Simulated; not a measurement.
# H4NOPSi: one molecule under many settings

How do the results and run time of H4NOPSi respond when the settings are drawn wide?

Program: an electronic-structure code, Gaussian basis. Level of theory: the settings change from run to run. These are calculated values, not measurements.

## 1. The molecule

The geometry comes from an earlier relaxation with PBE0-D4 in a triple-zeta def2 set; it is a stationary point, not always the lowest conformer.

8 atoms, charge 0, spin multiplicity 1.

Atoms are counted from 1 here; the program's logs count them from 0.

Bond lengths: N1–Si2 1.733 Å, N1–P4 1.733 Å, N1–H5 1.006 Å, Si2–O3 1.671 Å, Si2–H6 1.484 Å, Si2–H7 1.485 Å, O3–P4 1.677 Å, P4–H8 1.437 Å. Angles: Si2–N1–P4 90.4°, Si2–N1–H5 128.7°, P4–N1–H5 120.0°, N1–Si2–O3 87.6°, N1–Si2–H6 116.3°, N1–Si2–H7 115.8°, O3–Si2–H6 112.0°, O3–Si2–H7 114.8°, H6–Si2–H7 109.2°, Si2–O3–P4 94.6°, N1–P4–O3 87.4°, N1–P4–H8 99.2°, O3–P4–H8 96.8°.

Coordinates:

```mol
H4NOPSi
  3D, bonds by distance, orders not assigned

  8  8  0  0  0  0  0  0  0  0999 V2000
   -0.8205    0.1685   -0.5949 N   0  0
    0.6324    0.6757    0.2026 Si  0  0
    0.9739   -0.9401    0.4551 O   0  0
   -0.4049   -1.4918   -0.3244 P   0  0
   -1.1811    0.4577   -1.4884 H   0  0
    0.4578    1.4120    1.4792 H   0  0
    1.6178    1.3945   -0.6441 H   0  0
   -1.1833   -1.7334    0.8592 H   0  0
  1  2  8  0
  2  3  8  0
  3  4  8  0
  1  5  8  0
  2  6  8  0
  2  7  8  0
  4  8  8  0
  1  4  8  0
M  END
```

## 2. B97/aug-cc-pVTZ

Set apart from the defaults: a point charge of -1.00 e beside it, relativity set to scalar.

File in.yaml:

```yaml
crystal:
  periodic: [false, false, false]
  atoms:
    - {symbol: N, position_ang: [-0.820494, 0.168458, -0.594864]}
    - {symbol: Si, position_ang: [0.632373, 0.675657, 0.202593]}
    - {symbol: O, position_ang: [0.973932, -0.940116, 0.455077]}
    - {symbol: P, position_ang: [-0.404894, -1.491831, -0.324416]}
    - {symbol: H, position_ang: [-1.181145, 0.457701, -1.488379]}
    - {symbol: H, position_ang: [0.457821, 1.411991, 1.479215]}
    - {symbol: H, position_ang: [1.617783, 1.394497, -0.644097]}
    - {symbol: H, position_ang: [-1.183276, -1.733359, 0.859171]}
basis:
  gaussian: {orbitals: aug-cc-pVTZ, point_charges: [{charge: -1.00, position_ang: [5.307, 0.165, 0.780]}]}
hamiltonian: {xc: {name: B97}, pseudopotentials: {relativity: scalar}}
output: {forces: true}
```

On the command line:

```bash
dft run in.yaml --threads 2 --pin off --events-out ev --progress --plain --max-ram 4352MiB
```

What it wrote:

```text
Functional definition: B97
  name "B97"
  cite "Becke, J. Chem. Phys. 107, 8554 (1997) doi:10.1063/1.475007"
  parameter cx = 0.1943
  parameter cx0 = 0.8094
  parameter cx1 = 0.5073
  parameter cx2 = 0.7481
  parameter css0 = 0.1737
  parameter css1 = 2.3487
  parameter css2 = -2.4868
  parameter cos0 = 0.9454
  parameter cos1 = 0.7471
  parameter cos2 = -4.5961
  exchange = spin_sum(e_x_unif_s*poly(b97_u_x, cx0, cx1, cx2)) + cx*exact_x
  correlation = spin_sum(e_c_pw_same_spin*poly(b97_u_same, css0, css1, css2))
      + integral(e_c_pw_opposite_spin*poly(b97_u_opposite, cos0, cos1, cos2))
1366 factors; their error is unknown
mean field evaluation 1: about -20794.6865 eV, gradient 7.8e1 eV
mean field evaluation 2: about -20765.2687 eV, gradient 1.3e2 eV
mean field evaluation 4: about -20805.1596 eV, gradient 5.0e0 eV
mean field evaluation 8: about -20805.2549 eV, gradient 2.5e-1 eV
mean field evaluation 16: about -20805.2550 eV, gradient 6.6e-5 eV
mean field -20805.25502425 eV, -764.5790198327 hartree, gradient 6.6e-5 eV, S^2 0.000000; 0 other end points of the search recorded, 0 dependent functions left out
the calculation of the forces begins
reference -20805.25506599 eV, -764.5790213666 hartree; 24, 24 occupied and 260, 260 virtual orbitals, 1366 factors
Total energy: -20805.25506599 eV, -764.5790213666 hartree
Relativity: scalar
Atom 0 at    -0.820494     0.168458    -0.594864 Å, force    -0.699753     0.117260    -0.261238 eV/Å
Atom 1 at     0.632373     0.675657     0.202593 Å, force     1.094344     0.688777     0.186156 eV/Å
Atom 2 at     0.973932    -0.940116     0.455077 Å, force    -0.108282    -0.504463     0.047274 eV/Å
Atom 3 at    -0.404894    -1.491831    -0.324416 Å, force     0.092616    -0.345902    -0.018744 eV/Å
Atom 4 at    -1.181145     0.457701    -1.488379 Å, force     0.039352     0.004358    -0.035921 eV/Å
Atom 5 at     0.457821     1.411991     1.479215 Å, force    -0.116487     0.008292     0.021444 eV/Å
Atom 6 at     1.617783     1.394497    -0.644097 Å, force    -0.140776     0.018621     0.001213 eV/Å
Atom 7 at    -1.183276    -1.733359     0.859171 Å, force    -0.100819    -0.049463     0.072799 eV/Å
Dipole moment:     0.130951     0.358049    -0.146938 e Å
```

Run time: 19 s. Hardware: 2 threads of Arm Neoverse V1, shared host; peak memory 0.97 GiB.

Largest force 1.306 eV/Å, dipole 1.96 D.

## 3. rPW86-PBE/def2-mTZVPP

in.yaml, as its differences from that of step 2:

```diff
@@ -12,4 +12,4 @@
 basis:
-  gaussian: {orbitals: aug-cc-pVTZ, point_charges: [{charge: -1.00, position_ang: [5.307, 0.165, 0.780]}]}
-hamiltonian: {xc: {name: B97}, pseudopotentials: {relativity: scalar}}
+  gaussian: {orbitals: def2-mTZVPP}
+hamiltonian: {xc: {name: rPW86-PBE}}
 output: {forces: true}
```

The command is unchanged.

What it wrote:

```text
Functional definition: rPW86-PBE
  name "rPW86-PBE"
  cite "Murray, Lee & Langreth, J. Chem. Theory Comput. 5, 2754 (2009) doi:10.1021/ct900365q"
  cite "Perdew, Burke & Ernzerhof, Phys. Rev. Lett. 77, 3865 (1996) doi:10.1103/PhysRevLett.77.3865"
  parent pbe
  exchange = rpw86_x
  correlation = pbe_c
1028 factors; their error is unknown
mean field evaluation 1: about -20780.6215 eV, gradient 9.2e1 eV
mean field evaluation 2: about -20687.2730 eV, gradient 1.9e2 eV
mean field evaluation 4: about -20794.1914 eV, gradient 2.3e1 eV
mean field evaluation 8: about -20795.1864 eV, gradient 5.5e-2 eV
mean field evaluation 16: about -20795.1721 eV, gradient 3.6e-5 eV
mean field -20795.17212625 eV, -764.2084801659 hartree, gradient 3.6e-5 eV, S^2 0.000000; 0 other end points of the search recorded, 0 dependent functions left out
the calculation of the forces begins
reference -20795.17222459 eV, -764.2084837799 hartree; 24, 24 occupied and 98, 98 virtual orbitals, 1028 factors
Total energy: -20795.17222459 eV, -764.2084837799 hartree
Atom 0 at    -0.820494     0.168458    -0.594864 Å, force    -0.632650     0.619967    -0.083549 eV/Å
Atom 1 at     0.632373     0.675657     0.202593 Å, force     0.433388     1.123565     0.168627 eV/Å
Atom 2 at     0.973932    -0.940116     0.455077 Å, force     1.136919    -0.357086     0.676156 eV/Å
Atom 3 at    -0.404894    -1.491831    -0.324416 Å, force    -0.766051    -1.556698    -0.705956 eV/Å
Atom 4 at    -1.181145     0.457701    -1.488379 Å, force    -0.096008     0.104767    -0.326455 eV/Å
Atom 5 at     0.457821     1.411991     1.479215 Å, force     0.001672     0.054475     0.082985 eV/Å
Atom 6 at     1.617783     1.394497    -0.644097 Å, force     0.063740     0.064059    -0.038287 eV/Å
Atom 7 at    -1.183276    -1.733359     0.859171 Å, force    -0.141010    -0.053049     0.226479 eV/Å
Dipole moment:    -0.149594     0.309629    -0.177776 e Å
```

Run time: 4.5 s. Hardware: 2 threads of Arm Neoverse V1, shared host.

Largest force 1.873 eV/Å, dipole 1.86 D.

## 4. wB97X/STO-3G

This run has coordinates scaled by 1.25.

File in.yaml:

```yaml
crystal:
  periodic: [false, false, false]
  atoms:
    - {symbol: N, position_ang: [-1.025618, 0.210572, -0.743580]}
    - {symbol: Si, position_ang: [0.790467, 0.844572, 0.253241]}
    - {symbol: O, position_ang: [1.217414, -1.175145, 0.568847]}
    - {symbol: P, position_ang: [-0.506117, -1.864789, -0.405520]}
    - {symbol: H, position_ang: [-1.476431, 0.572127, -1.860474]}
    - {symbol: H, position_ang: [0.572276, 1.764989, 1.849018]}
    - {symbol: H, position_ang: [2.022229, 1.743122, -0.805121]}
    - {symbol: H, position_ang: [-1.479096, -2.166698, 1.073964]}
basis:
  gaussian: {orbitals: STO-3G}
hamiltonian: {xc: {name: wB97X}}
output: {forces: true}
```

The command is unchanged.

What it wrote:

```text
Functional definition: wB97X
  name "wB97X"
  cite "Chai & Head-Gordon, J. Chem. Phys. 128, 084106 (2008) doi:10.1063/1.2834918"
  cite "Becke, J. Chem. Phys. 107, 8554 (1997) doi:10.1063/1.475007"
  parameter omega = 0.3/bohr
  parameter cx = 0.157706
  parameter cx1 = 0.726479
  parameter cx2 = 1.04760
  parameter cx3 = -5.70635
  parameter cx4 = 13.2794
  parameter css1 = -4.33879
  parameter css2 = 18.2308
  parameter css3 = -31.7430
  parameter css4 = 17.2901
  parameter cos1 = 2.37031
  parameter cos2 = -11.3995
  parameter cos3 = 6.58405
  parameter cos4 = -3.78132
  # The coefficients of nought are those of the uniform gas.
  exchange = spin_sum(e_x_unif_sr(omega)*poly(b97_u_x, 1 - cx, cx1, cx2, cx3, cx4)) + cx*exact_x_sr(omega)
      + exact_x_lr(omega)
  correlation = spin_sum(e_c_pw_same_spin*poly(b97_u_same, 1, css1, css2, css3, css4))
      + integral(e_c_pw_opposite_spin*poly(b97_u_opposite, 1, cos1, cos2, cos3, cos4))
387 factors; integrals over basis functions are off by at most 2.9e-5 eV
164 factors; integrals over basis functions are off by at most 1.7e-6 eV
mean field evaluation 1: about -20504.0930 eV, gradient 4.7e1 eV
mean field evaluation 2: about -20484.5419 eV, gradient 9.5e1 eV
mean field evaluation 4: about -20513.2921 eV, gradient 7.3e0 eV
mean field evaluation 8: about -20513.4065 eV, gradient 8.5e-2 eV
mean field evaluation 16: about -20513.4066 eV, gradient 1.1e-4 eV
mean field -20513.40661928 eV, -753.8537887720 hartree, gradient 3.6e-5 eV, S^2 0.000000; 0 other end points of the search recorded, 0 dependent functions left out
the calculation of the forces begins
reference -20513.40659847 eV, -753.8537880072 hartree; 24, 24 occupied and 8, 8 virtual orbitals, 387 factors
Total energy: -20513.40659847 eV, -753.8537880072 hartree
Atom 0 at    -1.025618     0.210572    -0.743580 Å, force     1.159592    -1.392769     0.907371 eV/Å
Atom 1 at     0.790467     0.844572     0.253241 Å, force     0.070527    -1.436567    -0.891219 eV/Å
Atom 2 at     1.217414    -1.175145     0.568847 Å, force    -5.236310     3.144036    -2.918648 eV/Å
Atom 3 at    -0.506117    -1.864789    -0.405520 Å, force     0.841420     5.076811     4.648630 eV/Å
Atom 4 at    -1.476431     0.572127    -1.860474 Å, force     3.211227    -1.814602     3.827123 eV/Å
Atom 5 at     0.572276     1.764989     1.849018 Å, force     0.447424    -2.461128    -4.374732 eV/Å
Atom 6 at     2.022229     1.743122    -0.805121 Å, force    -3.216611    -2.417175     2.891720 eV/Å
Atom 7 at    -1.479096    -2.166698     1.073964 Å, force     2.722731     1.301396    -4.090246 eV/Å
Dipole moment:     0.053947     0.138053    -0.161621 e Å
```

It took 2.1 s on 2 threads of Arm Neoverse V1, shared host.

Largest force 6.935 eV/Å, dipole 1.05 D.

## 5. HSE06/def2-mTZVP

This run has unrestricted orbitals.

File in.yaml:

```yaml
crystal:
  periodic: [false, false, false]
  atoms:
    - {symbol: N, position_ang: [-0.820494, 0.168458, -0.594864]}
    - {symbol: Si, position_ang: [0.632373, 0.675657, 0.202593]}
    - {symbol: O, position_ang: [0.973932, -0.940116, 0.455077]}
    - {symbol: P, position_ang: [-0.404894, -1.491831, -0.324416]}
    - {symbol: H, position_ang: [-1.181145, 0.457701, -1.488379]}
    - {symbol: H, position_ang: [0.457821, 1.411991, 1.479215]}
    - {symbol: H, position_ang: [1.617783, 1.394497, -0.644097]}
    - {symbol: H, position_ang: [-1.183276, -1.733359, 0.859171]}
basis:
  gaussian: {orbitals: def2-mTZVP}
magnetization: {spin_polarized: true, initial_magnetization: 0}
hamiltonian: {xc: {name: HSE06}}
output: {forces: true}
```

Launched as before.

What it wrote:

```text
Functional definition: HSE06
  name "HSE06"
  cite "Heyd, Scuseria & Ernzerhof, J. Chem. Phys. 118, 8207 (2003) doi:10.1063/1.1564060"
  cite "Krukau, Vydrov, Izmaylov & Scuseria, J. Chem. Phys. 125, 224106 (2006) doi:10.1063/1.2404663"
  cite "Heyd & Scuseria, J. Chem. Phys. 120, 7274 (2004) doi:10.1063/1.1668634"
  cite "Ernzerhof & Perdew, J. Chem. Phys. 109, 3313 (1998) doi:10.1063/1.476928"
  cite "Perdew, Burke & Ernzerhof, Phys. Rev. Lett. 77, 3865 (1996) doi:10.1103/PhysRevLett.77.3865"
  parent pbe
  parameter a = 0.25
  parameter omega = 0.11/bohr
  # The whole range is PBE's own exchange, as in plane waves. The composition of these papers is wPBEh.
  exchange = pbe_x - a*pbe_x_sr(omega) + a*exact_x_sr(omega)
  correlation = pbe_c
865 factors; integrals over basis functions are off by at most 1.1e-3 eV
112 factors; integrals over basis functions are off by at most 4.1e-7 eV
mean field evaluation 1: about -20750.7801 eV, gradient 5.1e1 eV
mean field evaluation 2: about -20730.5775 eV, gradient 8.4e1 eV
mean field evaluation 4: about -20759.7900 eV, gradient 2.9e0 eV
mean field evaluation 8: about -20759.8452 eV, gradient 2.9e-2 eV
mean field -20759.84516150 eV, -762.9102381565 hartree, gradient 7.4e-5 eV, S^2 0.000000; 0 other end points of the search recorded, 0 dependent functions left out
the calculation of the forces begins
reference -20759.84520090 eV, -762.9102396046 hartree; 24, 24 occupied and 75, 75 virtual orbitals, 865 factors
Total energy: -20759.84520090 eV, -762.9102396046 hartree
Atom 0 at    -0.820494     0.168458    -0.594864 Å, force    -0.108256     0.150830    -0.014060 eV/Å
Atom 1 at     0.632373     0.675657     0.202593 Å, force     0.141223     0.390441     0.104945 eV/Å
Atom 2 at     0.973932    -0.940116     0.455077 Å, force     0.322438    -0.031559     0.155195 eV/Å
Atom 3 at    -0.404894    -1.491831    -0.324416 Å, force    -0.340987    -0.576471    -0.193696 eV/Å
Atom 4 at    -1.181145     0.457701    -1.488379 Å, force    -0.020628     0.045742    -0.103924 eV/Å
Atom 5 at     0.457821     1.411991     1.479215 Å, force     0.007936     0.022211     0.018437 eV/Å
Atom 6 at     1.617783     1.394497    -0.644097 Å, force     0.025046     0.029443    -0.016359 eV/Å
Atom 7 at    -1.183276    -1.733359     0.859171 Å, force    -0.026772    -0.030637     0.049461 eV/Å
Dipole moment:    -0.140428     0.301137    -0.212400 e Å
```

It took 3.8 s on 2 threads of Arm Neoverse V1, shared host.

Largest force 0.697 eV/Å, dipole 1.89 D, ⟨S²⟩ 0.000.

## 6. CCSD/def2-mTZVPP

This run has charge -1, multiplicity 2, atoms shaken by 0.08 Å.

File in.yaml:

```yaml
crystal:
  periodic: [false, false, false]
  atoms:
    - {symbol: N, position_ang: [-0.758963, 0.103671, -0.508657]}
    - {symbol: Si, position_ang: [0.549237, 0.699157, 0.225831]}
    - {symbol: O, position_ang: [0.962095, -1.025041, 0.305514]}
    - {symbol: P, position_ang: [-0.444897, -1.553885, -0.278749]}
    - {symbol: H, position_ang: [-1.141217, 0.243144, -1.525879]}
    - {symbol: H, position_ang: [0.413189, 1.349859, 1.605091]}
    - {symbol: H, position_ang: [1.573181, 1.508147, -0.514021]}
    - {symbol: H, position_ang: [-1.172537, -1.821691, 0.806095]}
basis:
  gaussian: {orbitals: def2-mTZVPP}
total_charge: -1
magnetization: {spin_polarized: true, initial_magnetization: 1}
hamiltonian: {xc: {name: HF}}
correlation: {method: ccsd}
```

Same command.

What it wrote:

```text
Functional definition: HF
  name "HF"
  cite "Fock, Z. Phys. 61, 126 (1930) doi:10.1007/BF01340294"
  parent pbe
  exchange = exact_x
  correlation = 0
1126 factors; integrals over basis functions are off by at most 9.2e-4 eV
mean field evaluation 1: about -20714.6456 eV, gradient 1.9e1 eV
mean field evaluation 2: about -20714.6467 eV, gradient 1.9e1 eV
mean field evaluation 4: about -20716.6419 eV, gradient 3.1e0 eV
mean field evaluation 8: about -20716.7397 eV, gradient 3.1e-1 eV
mean field evaluation 16: about -20716.7544 eV, gradient 2.9e-6 eV
mean field evaluation 32: about -20716.7537 eV, gradient 1.1e-1 eV
mean field evaluation 64: about -20715.1571 eV, gradient 1.2e-1 eV
mean field evaluation 96: about -20714.0007 eV, gradient 5.1e-2 eV
mean field -20716.75442111 eV, -761.3266826552 hartree, gradient 2.9e-6 eV, S^2 0.761691; 4 other end points of the search recorded, 0 dependent functions left out
determinant -20716.75442111 eV, -761.3266826552 hartree, with singles and doubles -20734.99491774 eV, -761.9970085425 hartree
determinant -20715.16068087 eV, -761.2681137819 hartree, with singles and doubles -20733.29453941 eV, -761.9345207914 hartree
determinant -20714.82055522 eV, -761.2556143945 hartree, with singles and doubles -20733.04523104 eV, -761.9253588780 hartree
12 core orbitals not correlated: weight in the atoms' cores, before any rotation towards them, 1.000 or more for the frozen orbitals, at most 0.000 for the correlated occupied ones
reference -20716.75442111 eV, -761.3266826552 hartree; 13, 12 occupied and 97, 98 virtual orbitals, 1126 factors
second order -17.39978015 eV of doubles, -0.00000000 eV of singles
cycle   1  -18.24134631 eV  change   -8.5e-4 eV  update   3.6e-3
cycle   2  -18.24223153 eV  change   -8.9e-4 eV  update   2.5e-3
cycle   3  -18.24088850 eV  change    1.3e-3 eV  update   1.7e-3
cycle   4  -18.24101988 eV  change   -1.3e-4 eV  update   7.5e-4
cycle   5  -18.24247714 eV  change   -1.5e-3 eV  update   2.5e-4
cycle   6  -18.24289750 eV  change   -4.2e-4 eV  update   7.9e-5
cycle   7  -18.24286726 eV  change    3.0e-5 eV  update   2.5e-5
cycle   8  -18.24283094 eV  change    3.6e-5 eV  update   1.2e-5
cycle   9  -18.24282362 eV  change    7.3e-6 eV  update   4.9e-6
Total energy: -20734.99724473 eV, -761.9970940577 hartree
```

Run time: 61 s. Hardware: 2 threads of Arm Neoverse V1, shared host; peak memory 1.4 GiB.

⟨S²⟩ 0.762, T1 0.028.

## 7. B2PLYP/def2-TZVPP

Set apart from the defaults: charge +1, multiplicity 2, density fitting with def2-universal-jkfit.

File in.yaml:

```yaml
crystal:
  periodic: [false, false, false]
  atoms:
    - {symbol: N, position_ang: [-0.820494, 0.168458, -0.594864]}
    - {symbol: Si, position_ang: [0.632373, 0.675657, 0.202593]}
    - {symbol: O, position_ang: [0.973932, -0.940116, 0.455077]}
    - {symbol: P, position_ang: [-0.404894, -1.491831, -0.324416]}
    - {symbol: H, position_ang: [-1.181145, 0.457701, -1.488379]}
    - {symbol: H, position_ang: [0.457821, 1.411991, 1.479215]}
    - {symbol: H, position_ang: [1.617783, 1.394497, -0.644097]}
    - {symbol: H, position_ang: [-1.183276, -1.733359, 0.859171]}
basis:
  gaussian: {orbitals: def2-TZVPP, fitting: {mean_field: def2-universal-jkfit}}
total_charge: 1
magnetization: {spin_polarized: true, initial_magnetization: 1}
hamiltonian: {xc: {name: B2PLYP}}
```

Same command.

What it wrote:

```text
Functional definition: B2PLYP
  name "B2PLYP"
  cite "Grimme, J. Chem. Phys. 124, 034108 (2006) doi:10.1063/1.2148954"
  cite "Becke, Phys. Rev. A 38, 3098 (1988) doi:10.1103/PhysRevA.38.3098"
  cite "Lee, Yang & Parr, Phys. Rev. B 37, 785 (1988) doi:10.1103/PhysRevB.37.785"
  parameter a = 0.53
  parameter c = 0.27
  exchange = (1 - a)*b88_x + a*exact_x
  correlation = (1 - c)*lyp_c + c*(mp2_os + mp2_ss)
482 factors; integrals over basis functions are off by at most 1.1e0 eV
mean field evaluation 1: about -20733.7881 eV, gradient 6.3e1 eV
mean field evaluation 2: about -20733.7898 eV, gradient 6.3e1 eV
mean field evaluation 4: about -20747.7578 eV, gradient 8.0e0 eV
mean field evaluation 8: about -20748.1603 eV, gradient 3.5e-1 eV
mean field evaluation 16: about -20748.1627 eV, gradient 5.6e-3 eV
mean field evaluation 32: about -20747.8537 eV, gradient 2.5e0 eV
mean field -20748.16269094 eV, -762.4809152821 hartree, gradient 8.4e-6 eV, S^2 0.768730; 4 other end points of the search recorded, 0 dependent functions left out
12 core orbitals not correlated: weight in the atoms' cores, before any rotation towards them, 1.000 or more for the frozen orbitals, at most 0.000 for the correlated occupied ones
reference -20748.16284856 eV, -762.4809210747 hartree; 12, 11 occupied and 178, 179 virtual orbitals, 482 factors
second order -22.90317727 eV of doubles, -0.00000000 eV of singles
Total energy: -20754.34670642 eV, -762.7081736596 hartree
```

Run time: 15 s. Hardware: 2 threads of Arm Neoverse V1, shared host; peak memory 0.46 GiB.

⟨S²⟩ 0.769.

## 8. RPBE/def2-TZVP

This run has a point charge of 0.50 e beside it, D3(BJ) dispersion, relativity set to scalar.

in.yaml, as its differences from that of step 7:

```diff
@@ -12,5 +12,4 @@
 basis:
-  gaussian: {orbitals: def2-TZVPP, fitting: {mean_field: def2-universal-jkfit}}
-total_charge: 1
-magnetization: {spin_polarized: true, initial_magnetization: 1}
-hamiltonian: {xc: {name: B2PLYP}}
+  gaussian: {orbitals: def2-TZVP, point_charges: [{charge: 0.50, position_ang: [5.081, 0.100, -0.849]}]}
+hamiltonian: {xc: {name: RPBE}, dispersion: d3bj, pseudopotentials: {relativity: scalar}}
+output: {forces: true}
```

The command is unchanged.

What it wrote:

```text
Functional definition: RPBE
  name "RPBE"
  cite "Hammer, Hansen & Nørskov, Phys. Rev. B 59, 7413 (1999) doi:10.1103/PhysRevB.59.7413"
  cite "Perdew, Burke & Ernzerhof, Phys. Rev. Lett. 77, 3865 (1996) doi:10.1103/PhysRevLett.77.3865"
  parameter kappa = 0.804
  parameter beta = 0.06672455060314922
  exchange = rpbe_x(kappa = kappa, mu = beta*pi^2/3)
  correlation = pbe_c(beta = beta)
1004 factors; their error is unknown
mean field evaluation 1: about -20794.6588 eV, gradient 8.4e1 eV
mean field evaluation 2: about -20712.3542 eV, gradient 1.8e2 eV
mean field evaluation 4: about -20806.9652 eV, gradient 9.9e0 eV
mean field evaluation 8: about -20807.1795 eV, gradient 5.4e-2 eV
mean field evaluation 16: about -20807.1691 eV, gradient 1.3e-4 eV
mean field -20807.16913258 eV, -764.6493620165 hartree, gradient 2.0e-5 eV, S^2 0.000000; 0 other end points of the search recorded, 0 dependent functions left out
the calculation of the forces begins
reference -20807.16917182 eV, -764.6493634585 hartree; 24, 24 occupied and 136, 136 virtual orbitals, 1004 factors
Total energy: -20808.50664552 eV, -764.6985147103 hartree
Relativity: scalar
Atom 0 at    -0.820494     0.168458    -0.594864 Å, force    -0.265187     0.378512     0.054447 eV/Å
Atom 1 at     0.632373     0.675657     0.202593 Å, force    -0.414948     0.274444     0.056204 eV/Å
Atom 2 at     0.973932    -0.940116     0.455077 Å, force     1.051035    -0.310917     0.541282 eV/Å
Atom 3 at    -0.404894    -1.491831    -0.324416 Å, force    -0.410660    -0.597956    -0.541149 eV/Å
Atom 4 at    -1.181145     0.457701    -1.488379 Å, force    -0.132075     0.089105    -0.304242 eV/Å
Atom 5 at     0.457821     1.411991     1.479215 Å, force     0.046295     0.098061     0.119898 eV/Å
Atom 6 at     1.617783     1.394497    -0.644097 Å, force     0.243496     0.097728    -0.133544 eV/Å
Atom 7 at    -1.183276    -1.733359     0.859171 Å, force    -0.093593    -0.008138     0.200173 eV/Å
Dipole moment:    -0.282895     0.267725    -0.165220 e Å
```

Run time: 2.7 s. Hardware: 2 threads of Arm Neoverse V1, shared host.

Largest force 1.222 eV/Å, dipole 2.03 D.

(Part 1 of 2 ends here.)
